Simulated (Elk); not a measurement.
GaGe:

```
Ge Ga
1.0
    -0.08458    2.93665    2.88993
     2.82882   -0.04111    2.84645
     2.82871    2.89306   -0.04100
Ge Ga
1 1
Cartesian
  0.0000 0.0000 0.0000
  1.3932 1.4472 1.4238
```

The cell comes from a database or a generator and needn't be the stable form of this composition.

The cell isn't the ideal one: cell strained at random at fixed volume.

```yaml
Program: Elk 11.2.3 (patched build)
Task: relaxation of the atoms
Functional: PBE
Potentials_or_basis: APW+lo
rgkmax: 8
k_mesh: 5 × 5 × 5
Occupations: fermi-dirac, width 0.027211 eV
Spin: no spin polarisation
```

At the start: volume 24.33 Å³/atom.

**Question.** Where does the relaxation end?

**Answer.** Over 4 steps the energy falls by 6.1 meV/atom; space group P1 (No. 1, to 0.05 Å).

Step by step:
| step | energy change (eV) | largest force (eV/Å) |
| --- | --- | --- |
| 1 | 0.0000 | 0.3927 |
| 2 | -0.0039 | 0.3225 |
| 3 | -0.0122 | 0.0336 |
| 4 | -0.0122 | 0.0279 |

Final structure:
```
Ge Ga
1.0
    -0.08458    2.93665    2.88993
     2.82882   -0.04111    2.84645
     2.82871    2.89306   -0.04100
Ge Ga
1 1
Direct
  0.99247 0.00051 0.99903
  0.25753 0.24949 0.25098
```

Caveat: the k mesh is coarse (spacing up to 0.38 Å⁻¹), so the values aren't converged; with lmaxo under 10 this program's forces and energies of distorted or low-symmetry cells aren't converged; forces at this basis size can be off by some per cent; some core charge leaks from the spheres.

Cost: the PBE relaxation behind this (2 atoms in its input) needed 6.1 min of wall time on 4 threads of Arm Neoverse N1. The host was shared with other jobs, which can slow a run.
